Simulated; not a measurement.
Input of a run:

The input input.yaml:

```yaml
crystal:
  lattice:
    - [-1.941519, 1.941519, 8.12064]
    - [1.941519, -1.941519, 8.12064]
    - [1.941519, 1.941519, -8.12064]
  atoms:
    - { symbol: Br, position: [0.5, 0.5, 0.0] }
    - { symbol: Br, position: [0.25, 0.75, 0.5] }
    - { symbol: Br, position: [0.75, 0.25, 0.5] }
    - { symbol: S, position: [0.0, 0.0, 0.0] }
hamiltonian:
  xc: r2scan
  pseudopotentials: { kind: paw }
kpoints:
  mp_grid: { grid: [10, 10, 10] }
scf:
  occupations: { method: fermi_dirac, width: 0.05 }
output:
  forces: true
  stress: true
  eigenvalues: true
relax:
  f_tol: 0.01
  max_steps: 40
  cell: { stress_tol: 0.05, p_target: 10.0 }
```

Potentials or basis: built-in PAW.

Run with:

```console
$ dft run input.yaml --threads 2 --pin off --max-ram 5632MiB --backend cpu --events-out ev --progress --plain --runs-dir out
```

Question: Estimate the relaxed volume.

Answer: 21.06 Å³/atom.

Question: Predict the space group after relaxing (to 0.05 Å).

Answer: I4/mmm (No. 139).

Question: Predict the band gap on the k mesh.

Answer: None (metal or under the smearing width).

The path:
| step | energy change (eV) | largest force (eV/Å) | volume (Å³) |
| --- | --- | --- | --- |
| 1 | 0.0000 | 0.0000 | 122.44 |
| 2 | 0.1118 | 0.0000 | 108.47 |
| 3 | 0.1826 | 0.0000 | 101.21 |
| 4 | 0.1757 | 0.0000 | 96.01 |
| 5 | 0.2519 | 0.0000 | 90.59 |
| 6 | 0.4689 | 0.0000 | 85.03 |
| 7 | 0.5151 | 0.0000 | 84.25 |
| 8 | 0.5193 | 0.0000 | 84.25 |

Caveat: the volume moved by over 15 %; the plane-wave basis is chosen anew once the cell has moved, so the energies of steps on either side of that aren't comparable; an odd number of electrons without spin polarisation forces a metal; a magnetic or distorted state may lie lower; the PAW data sets come from PBE, with cores solved anew for the run's functional, which leaves a small shift of forces and pressure.

Timing: the r2SCAN cell relaxation behind this (4 atoms in its input) took 1.9 min of wall time on 2 threads of Arm Neoverse V2, with a peak memory of 0.75 GiB. The host was shared with other jobs. The program was a development build.
